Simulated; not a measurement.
Here is a calculation.

File input.yaml:

```yaml
crystal:
  lattice:
    - [3.9883, 0.0, 0.0]
    - [0.0, 3.9883, 0.0]
    - [0.0, 0.0, 3.9883]
  atoms:
    - { symbol: Ta, position: [0.0, 0.0, 0.0] }
    - { symbol: K, position: [0.5, 0.5, 0.5] }
    - { symbol: O, position: [0.0, 0.0, 0.5] }
    - { symbol: O, position: [0.0, 0.5, 0.0] }
    - { symbol: O, position: [0.5, 0.0, 0.0] }
hamiltonian:
  xc: lda
  pseudopotentials: { kind: paw }
kpoints:
  mp_grid: { grid: [7, 7, 7] }
  band_path:
    path:
      - [[0.0, 0.0, 0.0], [0.0, 0.5, 0.0], [0.5, 0.5, 0.0], [0.0, 0.0, 0.0], [0.5, 0.5, 0.5], [0.0, 0.5, 0.0]]
      - [[0.5, 0.5, 0.0], [0.5, 0.5, 0.5]]
    npoints: 14
scf:
  occupations: { method: fermi_dirac, width: 0.05 }
  n_extra_bands: 12
output:
  forces: true
  stress: true
  eigenvalues: true
  fatbands: true
  write_density: true
  write_potential: true
  elf: true
  volumetric_format: npy
```

Potentials or basis: built-in PAW.

Launch:

```bash
$ dft run input.yaml --threads 2 --pin off --max-ram 5632MiB --backend cpu --events-out ev --progress --plain --runs-dir out
```

Question: What does it give for the pressure?

Answer: -5.6 GPa.

Question: What does it give for the band gap along the path?

Answer: 2.07 eV, indirect (least direct gap 2.69 eV).

Question: Predict the band gap on the k mesh.

Answer: 2.13 eV, indirect (least direct gap 2.69 eV).

Levels at the corners of the path, in eV from the valence-band top:
```
point  band 17  band 18  band 19  band 20  band 21  band 22  band 23  band 24
    Γ    -1.07    -0.62    -0.62    -0.62     2.07     2.07     2.07     6.38
    X    -2.17    -1.55    -0.85    -0.85     2.24     4.97     4.97     6.85
    M    -1.64    -1.44    -1.44    -0.04     5.01     5.01     6.28     7.68
    Γ    -1.07    -0.62    -0.62    -0.62     2.07     2.07     2.07     6.38
    R    -3.93     0.00     0.00     0.00     6.43     6.43     6.43     8.73
    X    -2.17    -1.55    -0.85    -0.85     2.24     4.97     4.97     6.85
    M    -1.64    -1.44    -1.44    -0.04     5.01     5.01     6.28     7.68
    R    -3.93     0.00     0.00     0.00     6.43     6.43     6.43     8.73
```

Caveat: the k mesh misses the band edges, so the gap on the mesh is wider than the one along the path; the pressure holds a Pulay correction of +0.8 GPa for the finite cutoff; spin-orbit coupling is left out, which moves the levels of the heavy elements; the PAW data sets come from PBE, with cores solved anew for the run's functional, which leaves a small shift of forces and pressure. A hybrid or GW would open this gap; LDA tends to underestimate it.

Timing: the LDA band structure behind this (5 atoms in its input) took 5 s of wall time on 2 threads of AMD EPYC 7R43 (Zen 3), with a peak memory of 0.43 GiB. The host was shared with other jobs. The program was a development build.
